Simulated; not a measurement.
# SiH2 on SiO2 (101), part 2 of 4

The task, for SiO2: prepare the clean (101) slab, then compare the adsorption sites of SiH2.

DFT PBE, scalar-relativistic, plane waves, PAW. The steps go on from the part before.

**4. Start: SiH2, top (O)**

The input, input.yaml:

```yaml
crystal:
  lattice:
    - [5.0267386138, 0.0, 0.0]
    - [-2.5133693069, 4.4641491898, 0.0]
    - [0.0, 0.0, 28.2728652012]
  atoms:
    - { symbol: O, position: [0.2311027589, 0.6462280592, 0.3006416201] }
    - { symbol: Si, position: [0.3169824474, 0.6339648948, 0.355743153] }
    - { symbol: O, position: [0.4524392955, 0.4048785911, 0.3605904317] }
    - { symbol: O, position: [0.573616524, 0.9632105066, 0.3741103305] }
    - { symbol: O, position: [0.0107712111, 0.5215424222, 0.3876302294] }
    - { symbol: Si, position: [0.6462280592, 0.2924561185, 0.3924775082] }
    - { symbol: O, position: [0.5521177759, 0.2778488421, 0.4476378566] }
    - { symbol: Si, position: [0.5584446433, 0.2804433784, 0.5051443715] }
    - { symbol: O, position: [0.6393525863, 0.0275175889, 0.5233654552] }
    - { symbol: O, position: [0.8087016225, 0.6137134089, 0.5226318016] }
    - { symbol: O, position: [0.2198428034, 0.1945117078, 0.5235037808] }
    - { symbol: Si, position: [0.8894225455, 0.9410072185, 0.5444224068] }
    - { symbol: O, position: [0.88737939, 0.9346414187, 0.6015616203] }
    - { symbol: Si, position: [0.88737939, 0.9346414187, 0.6645195125] }
    - { symbol: H, position: [0.943580653, 0.7426097624, 0.6986222257] }
    - { symbol: H, position: [0.831178127, 1.1266730751, 0.6986222257] }
basis:
  ecutwfc: 420
kpoints:
  mp_grid: { grid: [6, 6, 1] }
hamiltonian:
  xc: pbe
scf:
  occupations: { method: gaussian, width: 0.05 }
output:
  forces: true
  eigenvalues: true
  write_density: true
  write_potential: true
  elf: true
  volumetric_format: npy
relax:
  adjacent_minimum: "off"
  f_tol: 0.03
  max_steps: 70
  constraints: [{ sites: [0, 1, 2, 3, 4, 5] }]
efield:
  axis: 3
  dipole_correction: true
  ramp_width: 0.04
```

Command:

```sh
$ dft run input.yaml --threads 4 --pin off --max-ram 10240MiB --backend cpu --events-out ev --progress --plain --runs-dir out
```

The log of the run:

```text
Warning: RAYON_NUM_THREADS=4 ignored (pool sized by the plan → 4); use --threads N
Engine: dft, aarch64-unknown-linux-gnu
Pseudopotentials: kind: paw
Pseudopotential: O, paw, valence charge 6, recommended cutoff 420 eV (normal), O.paw
Pseudopotential: Si, paw, valence charge 4, recommended cutoff 420 eV (normal), Si.paw
Pseudopotential: H, paw, valence charge 1, recommended cutoff 420 eV (normal), H.paw
Functional definition: PBE
  parameter kappa = 0.804
  parameter beta = 0.06672455060314922
  exchange = pbe_x(kappa = kappa, mu = beta*pi^2/3)
  correlation = pbe_c(beta = beta)
Crystal: 16 atoms, lattice volume = 634.446 Å³
Basis set: ecut = 420 eV, 12473 PW (Γ), exchange–correlation on 72×72×384 points (8 copies of the dense FFT grid, shifted against one another)
Bands: 54, of which v1, the nominal top of the filled ones, is band 38 counted from 1 (37 counted from 0)
Symmetry: 1 space group operations
Space group: P1 (ITA 1), of the structure as read, at distance tolerance 8.6e-5 Å
k-points: 20 of 36 (time reversal used)
Non-local potential: O, projectors of the file, l = 0: 2, l = 1: 2, l = 2: 1
Non-local potential: Si, projectors of the file, l = 0: 2, l = 1: 2, l = 2: 2
Non-local potential: H, projectors of the file, l = 0: 2, l = 1: 1
PAW form: soft (Blöchl's): semilocal exchange-correlation on the pseudo side does not see the compensation charge
PAW one-centre angular grid: O, 110 points (default); XC on 64 Gauss nodes
PAW one-centre angular grid: Si, 110 points (default); XC on 64 Gauss nodes
PAW one-centre angular grid: H, 110 points (default); XC on 64 Gauss nodes
Initial density: superposition of atomic densities (neutral atoms: chi_scale 0, normalization atom), corrected by the library's trained network
Initial wavefunctions: pseudopotential atomic-orbital guess
Functional: x = pbe(κ = 0.804, μ = 0.2195149727645171), c = pbe(β = 0.06672455060314922)
SCF iter   1: F=—  HF=-8325.610931 eV  |F-HF|=—  |Δ(HF+E_count)|=         —  Δρ=2.66e-2  dr2=2.66e1  ethr=1.77e-3  p=0.655 e·Å  D=1.87e-1 V/Å  ΔV_dip=-5.28 eV  dr2_dipole=1.28e1  V_vac-E_F(+/−)=3.89/9.18 eV  ⟨swp⟩=9.2  Hψ=6376  notcnv=0  defer=124
efield: sawtooth ramp at fractional position 0.9796 (placed from the atoms, in the widest stretch of the axis that holds none; the zero of the levels goes with the place), width 0.0400; the density the first Hamiltonian is built on has a dipole p = 0.655 e·Å; the dipole correction subtracts the counter field D = 1.87e-1 V/Å, which shifts the + side's vacuum level by -5.28 eV against the − side's; the planar-averaged density in the ramp window peaks in size at 9.1e-6 e/Å³
preconditioner: auto → LDOS  [metal: Δε(μ)=0.027 eV  Ē_g=11.310 eV  σ=0.050 eV  W_gap=0.29  n_scr=82 (ndim 8)  ℏωp=11.8 eV  f_vac=0.608  D(μ)=36.43/eV (n_scr^D=378)  β→1.0]
SCF iter   2: F=—  HF=-8325.303246 eV  |F-HF|=—  |Δ(HF+E_count)|=   3.08e-1  Δρ=2.02e-2  dr2=9.65e-1  ethr=1.77e-3  p=0.683 e·Å  D=1.95e-1 V/Å  ΔV_dip=-5.51 eV  dr2_dipole=6.83e-2  V_vac-E_F(+/−)=3.56/9.07 eV  ⟨swp⟩=2.5  Hψ=1399  notcnv=0  defer=177
SCF iter   3: F=—  HF=-8325.383022 eV  |F-HF|=—  |Δ(HF+E_count)|=   7.98e-2  Δρ=2.51e-2  dr2=9.23e0  ethr=1.27e-3  p=0.694 e·Å  D=1.98e-1 V/Å  ΔV_dip=-5.60 eV  dr2_dipole=4.09e0  V_vac-E_F(+/−)=3.36/8.96 eV  ⟨swp⟩=2.0  Hψ=1037  notcnv=0  defer=177  recentre
SCF iter   4: F=—  HF=-8325.280285 eV  |F-HF|=—  |Δ(HF+E_count)|=   1.03e-1  Δρ=1.05e-2  dr2=2.12e0  ethr=1.27e-3  p=0.685 e·Å  D=1.95e-1 V/Å  ΔV_dip=-5.52 eV  dr2_dipole=1.08e0  V_vac-E_F(+/−)=3.63/9.15 eV  ⟨swp⟩=1.4  Hψ=1275  notcnv=0  defer=177
SCF iter   5: F=—  HF=-8325.339757 eV  |F-HF|=—  |Δ(HF+E_count)|=   5.95e-2  Δρ=1.22e-2  dr2=1.94e0  ethr=1.27e-3  p=0.707 e·Å  D=2.02e-1 V/Å  ΔV_dip=-5.70 eV  dr2_dipole=8.35e-1  V_vac-E_F(+/−)=3.52/9.22 eV  ⟨swp⟩=2.0  Hψ=1030  notcnv=0  defer=177
SCF iter   6: F=—  HF=-8325.370435 eV  |F-HF|=—  |Δ(HF+E_count)|=   3.07e-2  Δρ=2.01e-2  dr2=3.17e0  ethr=1.27e-3  p=0.713 e·Å  D=2.03e-1 V/Å  ΔV_dip=-5.75 eV  dr2_dipole=1.25e0  V_vac-E_F(+/−)=3.48/9.22 eV  ⟨swp⟩=1.1  Hψ=1262  notcnv=0  defer=176
SCF iter   7: F=—  HF=-8325.321783 eV  |F-HF|=—  |Δ(HF+E_count)|=   4.87e-2  Δρ=8.39e-3  dr2=1.62e-1  ethr=1.27e-3  p=0.721 e·Å  D=2.06e-1 V/Å  ΔV_dip=-5.82 eV  dr2_dipole=6.97e-3  V_vac-E_F(+/−)=3.54/9.36 eV  ⟨swp⟩=2.0  Hψ=982  notcnv=0  defer=176
SCF iter   8: F=—  HF=-8325.312295 eV  |F-HF|=—  |Δ(HF+E_count)|=   9.49e-3  Δρ=5.93e-3  dr2=2.12e-1  ethr=2.14e-4  p=0.725 e·Å  D=2.07e-1 V/Å  ΔV_dip=-5.85 eV  dr2_dipole=7.79e-2  V_vac-E_F(+/−)=3.57/9.42 eV  ⟨swp⟩=2.0  Hψ=1125  notcnv=0  defer=184
SCF iter   9: F=—  HF=-8325.314079 eV  |F-HF|=—  |Δ(HF+E_count)|=   1.78e-3  Δρ=4.12e-3  dr2=1.52e-1  ethr=2.14e-4  p=0.729 e·Å  D=2.08e-1 V/Å  ΔV_dip=-5.88 eV  dr2_dipole=6.75e-2  V_vac-E_F(+/−)=3.52/9.39 eV  ⟨swp⟩=2.0  Hψ=1145  notcnv=0  defer=183
SCF iter  10: F=—  HF=-8325.316041 eV  |F-HF|=—  |Δ(HF+E_count)|=   1.96e-3  Δρ=1.32e-3  dr2=2.59e-2  ethr=2.00e-4  p=0.727 e·Å  D=2.07e-1 V/Å  ΔV_dip=-5.86 eV  dr2_dipole=1.15e-2  V_vac-E_F(+/−)=3.52/9.38 eV  ⟨swp⟩=2.0  Hψ=1085  notcnv=0  defer=184
SCF iter  11: F=—  HF=-8325.318291 eV  |F-HF|=—  |Δ(HF+E_count)|=   2.25e-3  Δρ=1.49e-3  dr2=3.36e-2  ethr=3.40e-5  p=0.724 e·Å  D=2.06e-1 V/Å  ΔV_dip=-5.84 eV  dr2_dipole=1.56e-2  V_vac-E_F(+/−)=3.51/9.35 eV  ⟨swp⟩=2.0  Hψ=981  notcnv=0  defer=184
SCF iter  12: F=—  HF=-8325.318778 eV  |F-HF|=—  |Δ(HF+E_count)|=   4.87e-4  Δρ=4.85e-4  dr2=9.10e-3  ethr=3.40e-5  p=0.721 e·Å  D=2.06e-1 V/Å  ΔV_dip=-5.81 eV  dr2_dipole=4.58e-3  V_vac-E_F(+/−)=3.52/9.33 eV  ⟨swp⟩=2.0  Hψ=985  notcnv=0  defer=184
SCF iter  13: F=—  HF=-8325.318674 eV  |F-HF|=—  |Δ(HF+E_count)|=   1.04e-4  Δρ=2.00e-4  dr2=2.34e-4  ethr=1.20e-5  p=0.719 e·Å  D=2.05e-1 V/Å  ΔV_dip=-5.80 eV  dr2_dipole=1.21e-5  V_vac-E_F(+/−)=3.52/9.32 eV  ⟨swp⟩=1.0  Hψ=1080  notcnv=0  defer=184
SCF iter  14: F=—  HF=-8325.318786 eV  |F-HF|=—  |Δ(HF+E_count)|=   1.12e-4  Δρ=2.05e-4  dr2=1.64e-4  ethr=3.08e-7  p=0.718 e·Å  D=2.05e-1 V/Å  ΔV_dip=-5.79 eV  dr2_dipole=8.90e-8  V_vac-E_F(+/−)=3.52/9.32 eV  ⟨swp⟩=1.9  Hψ=1051  notcnv=0  defer=184
SCF iter  15: F=—  HF=-8325.318827 eV  |F-HF|=—  |Δ(HF+E_count)|=   4.08e-5  Δρ=3.24e-4  dr2=4.03e-4  ethr=2.16e-7  p=0.719 e·Å  D=2.05e-1 V/Å  ΔV_dip=-5.80 eV  dr2_dipole=8.44e-5  V_vac-E_F(+/−)=3.52/9.32 eV  ⟨swp⟩=2.2  Hψ=1414  notcnv=0  defer=184  recentre
SCF iter  16: F=—  HF=-8325.318835 eV  |F-HF|=—  |Δ(HF+E_count)|=   8.75e-6  Δρ=2.12e-4  dr2=1.68e-4  ethr=2.16e-7  p=0.719 e·Å  D=2.05e-1 V/Å  ΔV_dip=-5.80 eV  dr2_dipole=2.76e-5  V_vac-E_F(+/−)=3.52/9.32 eV  ⟨swp⟩=2.0  Hψ=1395  notcnv=0  defer=184
SCF iter  17: F=—  HF=-8325.318858 eV  |F-HF|=—  |Δ(HF+E_count)|=   2.21e-5  Δρ=2.19e-4  dr2=1.33e-4  ethr=2.16e-7  p=0.719 e·Å  D=2.05e-1 V/Å  ΔV_dip=-5.80 eV  dr2_dipole=1.34e-5  V_vac-E_F(+/−)=3.52/9.32 eV  ⟨swp⟩=1.0  Hψ=896  notcnv=0  defer=184
SCF iter  18: F=-8325.318889 eV  HF=-8325.318861 eV  |F-HF|=2.75e-5  |Δ(HF+E_count)|=   3.66e-6  Δρ=6.90e-5  dr2=1.86e-5  ethr=2.96e-8  p=0.719 e·Å  D=2.05e-1 V/Å  ΔV_dip=-5.80 eV  dr2_dipole=4.72e-9  V_vac-E_F(+/−)=3.52/9.32 eV  ⟨swp⟩=26.3  Hψ=12282  notcnv=0
SCF 1 converged in 18 iterations: F = -8325.318889 eV  dr2 = 1.86e-5
relax step   1: F+E_penalty+E_count = -8325.31888869 eV  Δ(F+E_penalty+E_count) = +0.000e0 eV  max|allowed force component| = 4.610e0 eV/Å  Δτ_max = 0.0000 Å  (18 SCF iters, dr2 threshold 2.25e-5 eV, accepted)
[... from here on, the SCF cycles and remarks between the steps are left out, and one step in 2 is shown ...]
relax step   2: F+E_penalty+E_count = -8325.87730721 eV  Δ(F+E_penalty+E_count) = -5.584e-1 eV  max|allowed force component| = 3.077e0 eV/Å  Δτ_max = 0.1949 Å  (15 SCF iters, dr2 threshold 1.00e-4 eV, accepted)
relax step   4: F+E_penalty+E_count = -8326.25707557 eV  Δ(F+E_penalty+E_count) = -5.299e-2 eV  max|allowed force component| = 9.528e-1 eV/Å  Δτ_max = 0.0888 Å  (10 SCF iters, dr2 threshold 1.00e-4 eV, accepted)
relax step   6: F+E_penalty+E_count = -8326.33386743 eV  Δ(F+E_penalty+E_count) = -4.333e-2 eV  max|allowed force component| = 4.086e-1 eV/Å  Δτ_max = 0.1024 Å  (12 SCF iters, dr2 threshold 7.10e-5 eV, accepted)
relax step   8: F+E_penalty+E_count = -8326.49050074 eV  Δ(F+E_penalty+E_count) = -7.413e-2 eV  max|allowed force component| = 5.524e-1 eV/Å  Δτ_max = 0.1754 Å  (16 SCF iters, dr2 threshold 1.00e-4 eV, accepted)
relax step  10: F+E_penalty+E_count = -8326.54400785 eV  Δ(F+E_penalty+E_count) = -1.555e-2 eV  max|allowed force component| = 1.179e-1 eV/Å  Δτ_max = 0.1699 Å  (17 SCF iters, dr2 threshold 6.62e-6 eV, accepted)
relax step  12: F+E_penalty+E_count = -8326.48770474 eV  Δ(F+E_penalty+E_count) = +6.254e-2 eV  max|allowed force component| = 1.878e0 eV/Å  Δτ_max = 0.2000 Å  (23 SCF iters, dr2 threshold 6.24e-6 eV, rejected (line search))
relax step  14: F+E_penalty+E_count = -8326.55574920 eV  Δ(F+E_penalty+E_count) = -2.205e-3 eV  max|allowed force component| = 2.438e-2 eV/Å  Δτ_max = 0.1000 Å  (20 SCF iters, dr2 threshold 9.92e-7 eV, accepted)
relax step  16: F+E_penalty+E_count = -8326.55799564 eV  Δ(F+E_penalty+E_count) = -2.246e-3 eV  max|allowed force component| = 1.230e-1 eV/Å  Δτ_max = 0.1435 Å  (23 SCF iters, accepted)
relax step  18: F+E_penalty+E_count = -8326.56187474 eV  Δ(F+E_penalty+E_count) = -2.177e-3 eV  max|allowed force component| = 1.925e-1 eV/Å  Δτ_max = 0.0593 Å  (11 SCF iters, dr2 threshold 3.31e-5 eV, accepted)
relax step  20: F+E_penalty+E_count = -8326.56904148 eV  Δ(F+E_penalty+E_count) = -4.888e-3 eV  max|allowed force component| = 2.154e-1 eV/Å  Δτ_max = 0.0330 Å  (6 SCF iters, dr2 threshold 5.00e-5 eV, accepted)
relax step  22: F+E_penalty+E_count = -8326.59583287 eV  Δ(F+E_penalty+E_count) = -2.551e-2 eV  max|allowed force component| = 1.326e-1 eV/Å  Δτ_max = 0.1455 Å  (12 SCF iters, dr2 threshold 1.00e-4 eV, accepted)
relax step  24: F+E_penalty+E_count = -8326.60333574 eV  Δ(F+E_penalty+E_count) = -3.727e-3 eV  max|allowed force component| = 6.334e-2 eV/Å  Δτ_max = 0.1419 Å  (23 SCF iters, accepted)
relax step  26: F+E_penalty+E_count = -8326.60429581 eV  Δ(F+E_penalty+E_count) = -3.268e-4 eV  max|allowed force component| = 6.436e-2 eV/Å  Δτ_max = 0.0889 Å  (19 SCF iters, dr2 threshold 1.03e-6 eV, accepted)
relax step  28: F+E_penalty+E_count = -8326.60624030 eV  Δ(F+E_penalty+E_count) = -7.595e-4 eV  max|allowed force component| = 5.270e-2 eV/Å  Δτ_max = 0.0620 Å  (14 SCF iters, dr2 threshold 2.85e-6 eV, accepted)
relax step  30: F+E_penalty+E_count = -8326.60747121 eV  Δ(F+E_penalty+E_count) = -5.277e-4 eV  max|allowed force component| = 7.822e-2 eV/Å  Δτ_max = 0.0386 Å  (11 SCF iters, dr2 threshold 5.32e-6 eV, accepted)
relax step  32: F+E_penalty+E_count = -8326.60833870 eV  Δ(F+E_penalty+E_count) = -2.282e-4 eV  max|allowed force component| = 6.822e-2 eV/Å  Δτ_max = 0.0528 Å  (11 SCF iters, dr2 threshold 4.21e-6 eV, accepted)
relax step  34: F+E_penalty+E_count = -8326.60864730 eV  Δ(F+E_penalty+E_count) = -2.576e-4 eV  max|allowed force component| = 4.072e-2 eV/Å  Δτ_max = 0.0134 Å  (15 SCF iters, accepted)
relax step  36: F+E_penalty+E_count = -8326.60879730 eV  Δ(F+E_penalty+E_count) = -1.500e-4 eV  max|allowed force component| = 1.121e-2 eV/Å  Δτ_max = 0.0085 Å  (22 SCF iters, accepted)
WARN: The output density's exchange-correlation potential varies sharply where the density is thin. Do not read a vacuum level from v_tot or v_xc, or from such a field of the output density. On a cell that repeats whose density bears no net charge and no dipole along the vacuum's axis use v_es (v_loc + v_h of the components); under efield.dipole_correction with no amplitude use v_es + v_field, which holds any external_charges[].barrier, or the levels of the report's work_function block, which leave it out; under a non-zero efield.amplitude the vacuum is tilted and has no level; on a cell that repeats and bears such a dipole with no correction it is tilted too, and efield.dipole_correction with no amplitude gives each side of its ramp a level where efield: is served; in a cell that repeats whose density bears a net charge (total_charge, or a fill off its count) it is curved and has none; of a slab under crystal.periodic whose density bears no net charge use v_es, which has a level on each side, short of where the two are joined; of another it falls or rises all the way out and has none; of a slab beside external_charges read slab_vacuum_level instead, which it has where they leave it neutral. The grid or the basis barely resolves most such structure, and the values can differ between equally converged runs; as a rule a tighter scf.convergence.dr2_threshold does not remove it. Where the density itself ripples (under the LDA too) a higher basis.ecutwfc lessens it. The files hold the spikes' plane waves up to the density's cutoff. Files: v_tot_of_output_density and the like, and their columns of v_z.tsv (output.write_potential); v_xc_of_output_density and the like, and their columns of v_comp_z.tsv (output.write_potential_components). Measured: with its Gaussian average of σ = 0.25 Å subtracted twice, the exchange-correlation potential is over 0.1 eV at 985 of the grid points where the equally averaged density (valence and model cores) is under 1e-3 e/Å³, and 1.02 eV at the most among them, at an averaged density of 9.4e-4 e/Å³. The input density's (outcome.potential() and, of a run that writes arrays, v_tot and v_xc) is over 0.1 eV, so measured, at 1601 points of its own thin density, 1.03 eV at the most. See output.write_potential in the manual, Limitations
SCF converged after 22 iterations
Free energy (F): -8326.608797 eV
Harris-Foulkes:  -8326.608797 eV  (|F-HF|=2.79e-7)
Internal energy: -8326.571952 eV  (E = F + TS)
E sigma→0 (E₀):  -8326.590375 eV
Entropy (-TS):   -0.036845 eV (-2.303 meV/atom)
Fermi energy:    -3.263826 eV
Dipole field:    D = 0.183247 V/Å  (p = 0.642497 e·Å, saw-weighted, corrected)
Work function:   Φ+ = 4.1327 eV   Φ− = 9.3137 eV
Levels:          The Fermi level and band energies are counted from a zero that moves with the ramp; work functions are not
--- Per-component energies (eV) ---
  E_band       = -864.986458
  E_kinetic    = 1841.795989
  E_local      = -51167.430109  (includes V_loc(G=0)·N_el)
  E_nonlocal   = 556.881939
  E_hartree    = 24669.023891
  E_xc         = -958.184121
  E_vxc        = -1104.398124  (∫ρ·V_xc dr)
  E_paw        = -3995.108250  (= ΣΔE_a)
  E_vpaw       = -343.840386  (= ΣTr[D̂ρ^β])
  E_aug_tail   = 0.020637  (compensation charges beyond the density's cutoff)
  E_efield     = 0.058868  (sawtooth field / dipole correction)
  E_vefield    = 13.928962  (∫n·V_field dr)
  E_ewald      = 20726.369205
  E_smearing   = -0.036845  (= −TS)
  E_closure    = -0.000000  (closes the sum)
  Σ components = -8326.608797   (vs F -8326.608797, Δ=0.00e0)
--- Forces (eV/Å), atoms counted from 1 ---
  atom   1  O     -0.01781920     0.03071063     0.11391829
  atom   2  Si    -0.02154188    -0.02725253    -1.46634167
  atom   3  O      0.39269709    -0.22927374     0.85444074
  atom   4  O      0.07353045     0.48511526     0.76389902
  atom   5  O     -0.45483044    -0.24476440     0.87892046
  atom   6  Si     0.02698306    -0.00846794    -1.14379479
  atom   7  O      0.00009767     0.00056695    -0.00378332
  atom   8  Si    -0.00190393     0.00223158     0.00475475
  atom   9  O      0.00041983    -0.00297739    -0.00169380
  atom  10  O      0.00160276    -0.00540182     0.00401354
  atom  11  O      0.00349126    -0.00022970    -0.00430565
  atom  12  Si    -0.00356549    -0.00032626     0.00505365
  atom  13  O      0.00037268     0.00311741    -0.01120932
  atom  14  Si    -0.00385796    -0.00136335     0.01013093
  atom  15  H      0.00010877     0.00159324    -0.00014724
  atom  16  H      0.00420969    -0.00329431    -0.00385637
  max |Σ_I F_I| component: 1.64e-5 eV/Å
--- Band table (eV; the first three rows and the last of 20) ---
[... 4 lines left out ...]
--- Relaxed structure (36 steps of the walk, 34 accepted, 0 SCFs on fresh bases) ---
  F+E_penalty+E_count = -8326.60879730 eV   max|allowed force component| = 1.121e-2 eV/Å
  atoms:
    - { symbol: O, position: [0.23110275889999998, 0.6462280592, 0.30064162010000006] }
    - { symbol: Si, position: [0.3169824474, 0.6339648948, 0.35574315300000003] }
    - { symbol: O, position: [0.45243929550000006, 0.4048785911000001, 0.36059043170000005] }
    - { symbol: O, position: [0.573616524, 0.9632105066, 0.37411033050000003] }
    - { symbol: O, position: [0.010771211100000067, 0.5215424222000001, 0.3876302294000001] }
    - { symbol: Si, position: [0.6462280592000001, 0.29245611850000003, 0.39247750820000005] }
    - { symbol: O, position: [0.5523033247362947, 0.28082444774786164, 0.4487485244721665] }
    - { symbol: Si, position: [0.640249880131488, 0.26370719884140703, 0.5026720814210357] }
    - { symbol: O, position: [0.7766567642997887, 0.03467995783300784, 0.5084285867577675] }
    - { symbol: O, position: [0.8954839520927487, 0.5885734557227205, 0.5237327896836936] }
    - { symbol: O, position: [0.3369850032206107, 0.14850306711868308, 0.5361299211757714] }
    - { symbol: Si, position: [0.9726268616381495, 0.9227501558151191, 0.5391422449850196] }
    - { symbol: O, position: [0.8789979651816529, 0.9214292355577272, 0.595266268321567] }
    - { symbol: Si, position: [0.857985147209668, 0.8184024964376824, 0.6499576666469156] }
    - { symbol: H, position: [0.7027053658576661, 0.4830562135377492, 0.655845702418134] }
    - { symbol: H, position: [0.7109260837010897, 0.9602650025602456, 0.6787563224124813] }
```

It took 20 min on 4 threads of Arm Neoverse V2, shared host; peak memory 1.4 GiB.

Step by step:

| step | E - E(step 1) (eV/cell) | largest force component (eV/Å) |
| --- | --- | --- |
| 1 | 0.0000 | 4.6104 |
| 2 | -0.5584 | 3.0767 |
| 3 | -0.8852 | 1.1819 |
| 4 | -0.9382 | 0.9528 |
| 5 | -0.9716 | 0.5039 |
| 6 | -1.0150 | 0.4086 |
| 7 | -1.0975 | 1.1718 |
| 8 | -1.1716 | 0.5524 |
| 9 | -1.2096 | 0.2120 |
| 10 | -1.2251 | 0.1179 |
| 11 | -1.2314 | 0.1421 |
| 12 | -1.1688 | 1.8778 |
| 13 | -1.2347 | 0.0669 |
| 14 | -1.2369 | 0.0244 |
| 15 | -1.2369 | 0.0247 |
| 16 | -1.2391 | 0.1230 |
| 17 | -1.2408 | 0.1820 |
| 18 | -1.2430 | 0.1925 |
| 19 | -1.2453 | 0.2236 |
| 20 | -1.2502 | 0.2154 |
| 21 | -1.2514 | 0.9662 |
| 22 | -1.2769 | 0.1326 |
| 23 | -1.2807 | 0.0802 |
| 24 | -1.2844 | 0.0633 |
| 25 | -1.2851 | 0.0450 |
| 26 | -1.2854 | 0.0644 |
| 27 | -1.2866 | 0.0586 |
| 28 | -1.2874 | 0.0527 |
| 29 | -1.2881 | 0.0811 |
| 30 | -1.2886 | 0.0782 |
| 31 | -1.2892 | 0.0712 |
| 32 | -1.2895 | 0.0682 |
| 33 | -1.2895 | 0.0398 |
| 34 | -1.2898 | 0.0407 |
| 35 | -1.2897 | 0.1140 |
| 36 | -1.2899 | 0.0112 |

Step 1 is the start. Steps 12, 35 were tried and not accepted.

From the log: work function 4.13 eV (top face), 9.31 eV (bottom face); dipole along +c 0.642 e·Å per cell.

Plane-averaged electrostatic potential energy of an electron across the slab, counted from the Fermi level:

(z (Å), V (eV)): (2.65, 9.31), (3.24, 9.31), (3.53, 9.31), (4.12, 9.31), (4.42, 9.31), (5.01, 9.31), (5.30, 9.31), (5.89, 9.31), (6.18, 9.31), (6.77, 9.30), (7.36, 9.19), (7.66, 8.96), (8.25, 6.14), (8.54, 5.10), (9.13, 5.60), (9.42, 3.77), (10.01, -3.90), (10.31, -6.36), (10.90, -6.30), (11.19, -3.84), (11.78, 2.92), (12.37, 3.33), (12.66, 2.64), (13.25, 3.28), (13.55, 1.95), (14.14, -5.02), (14.43, -7.56), (15.02, -8.32), (15.31, -6.14), (15.90, 1.36), (16.49, 2.16), (16.79, 1.48), (17.38, 2.32), (17.67, 1.50), (18.26, -2.77), (18.55, -3.06), (19.14, 0.80), (19.44, 2.40), (20.03, 3.86), (20.32, 4.02), (20.91, 4.11), (21.50, 4.13), (21.79, 4.13), (22.38, 4.13), (22.68, 4.13), (23.27, 4.13), (23.56, 4.13), (24.15, 4.13), (24.44, 4.13), (25.03, 4.13)

Density in a lattice plane of the grid's cell (edges 5.03 and 28.27 Å, at 0.264 of the third edge), which holds Si and O.

Ten even steps from ' ' (0.00 e/Å³) to '@' (6.63 e/Å³):
```
            
            
            
            
            
            
            
            
    ..      
            
      @@::  
            
    ..      
            
            
            
            
            
            
            
```
Columns run along the first of these edges and rows up along the second, over one cell in 6 and 20 even steps from the bottom left corner. Atoms in the plane (fractional): Si at (0.65, 0.39), O at (0.55, 0.45), Si at (0.64, 0.50).

ELF in the same plane.

Values, 12 rows by 6 columns:
```
0.00 0.00 0.00 0.00 0.00 0.00
0.00 0.00 0.00 0.00 0.00 0.00
0.00 0.00 0.00 0.00 0.00 0.00
0.08 0.11 0.04 0.35 0.20 0.02
0.10 0.03 0.15 0.16 0.00 0.01
0.41 0.03 0.30 0.20 0.27 0.51
0.14 0.01 0.07 0.66 0.52 0.15
0.02 0.10 0.68 0.46 0.03 0.01
0.02 0.01 0.00 0.00 0.00 0.00
0.00 0.00 0.00 0.00 0.00 0.00
0.00 0.00 0.00 0.00 0.00 0.00
0.00 0.00 0.00 0.00 0.00 0.00
```
Columns run along the first of these edges and rows up along the second, over one cell in 6 and 12 even steps from the bottom left corner. Atoms in the plane (fractional): Si at (0.65, 0.39), O at (0.55, 0.45), Si at (0.64, 0.50).

Both are smooth fields of the valence electrons: close to the nuclei they are not physical.

Maxima of ELF outside the ion cores: 1.00 at H; 0.96 beside Si, off the lines to its neighbours, 1.0 Å from Si; 0.89 beside O, off the lines to its neighbours, 0.6 Å from O.

(Continued in part 3 of 4.)
